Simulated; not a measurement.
# ReW3: a relaxation

The task: find the equilibrium cell of ReW3.

Program: an electronic-structure code. Level of theory: DFT PBEsol, scalar-relativistic, plane waves, PAW. These are calculated values, not measurements.

### 1 The system as given

Symmetry: Cmmm, No. 65, orthorhombic system. The conventional cell has a = 3.158 Å, b = 4.491 Å, c = 8.980 Å, α = 90.00°, β = 90.00°, γ = 90.00°. Re (site symmetry mmm) has 4 W at 2.74 Å and 4 Re at 2.74 Å as nearest neighbours. W (site symmetry mm2) has 2 Re at 2.74 Å and 6 W at 2.74 to 2.75 Å as nearest neighbours. W (site symmetry mmm) is surrounded by 8 W at 2.74 to 2.75 Å.

As a file:

```
CELL_PARAMETERS angstrom
1.57877 -2.24537 0.00000
1.57877 2.24537 0.00000
0.00000 0.00000 8.97968
ATOMIC_POSITIONS crystal
Re 0.00000 0.00000 0.00000
W 0.50000 0.50000 0.75072
W 0.00000 0.00000 0.50000
W 0.50000 0.50000 0.24928
```

Source of the structure: the Materials Project (structure only).

### 2 A first look at the start

input.yaml

```yaml
crystal:
  lattice:
    - [1.57877, -2.245371, 0.0]
    - [1.57877, 2.245371, 0.0]
    - [0.0, 0.0, 8.979683]
  atoms:
    - { symbol: Re, position: [0.0, 0.0, 0.0] }
    - { symbol: W, position: [0.5, 0.5, 0.75072] }
    - { symbol: W, position: [0.0, 0.0, 0.5] }
    - { symbol: W, position: [0.5, 0.5, 0.24928] }
basis:
  ecutwfc: 420
kpoints:
  mp_grid: { grid: [8, 8, 2] }
hamiltonian:
  xc: pbesol
scf:
  occupations: { method: gaussian, width: 0.1 }
output:
  forces: true
  stress: true
  eigenvalues: true
```

The run is started by

```console
$ dft run input.yaml --threads 2 --pin off --max-ram 5120MiB --backend cpu --events-out ev --progress --plain --runs-dir out
```

The program printed, cut to the lines that bear on the results:

```text
[...]
SCF converged after 6 iterations
Free energy (F): -41506.669131 eV
[...]
E sigma→0 (E₀):  -41506.664272 eV
Entropy (-TS):   -0.009718 eV (-2.430 meV/atom)
Fermi energy:    22.468142 eV
[...]
--- Forces (eV/Å), atoms counted from 1 ---
  atom   1  Re     0.00000000     0.00000000     0.00000000
  atom   2  W      0.00000000     0.00000000     0.24398652
  atom   3  W     -0.00000000     0.00000000     0.00000000
  atom   4  W      0.00000000     0.00000000    -0.24398652
[...]
--- Stress (GPa, compression-positive) ---
       -8.922173       0.000000       0.000000
        0.000000      -9.930212       0.000000
        0.000000       0.000000     -12.456341
  P = ⅓ Tr σ = -10.4362 GPa (-104.362 kbar)
--- Band table (eV; the first three rows and the last of 42) ---
[...]
```

Wall time 1.6 s (2 threads of Intel Xeon 6975P-C (Granite Rapids), shared host); peak memory 0.43 GiB.

From the probe: pressure -10.4 GPa, largest force 0.24 eV/Å, gap on this mesh none (metal). Stress or forces are large, so a loose relaxation on a coarse mesh comes first.

(Part 1 of 3 ends here.)
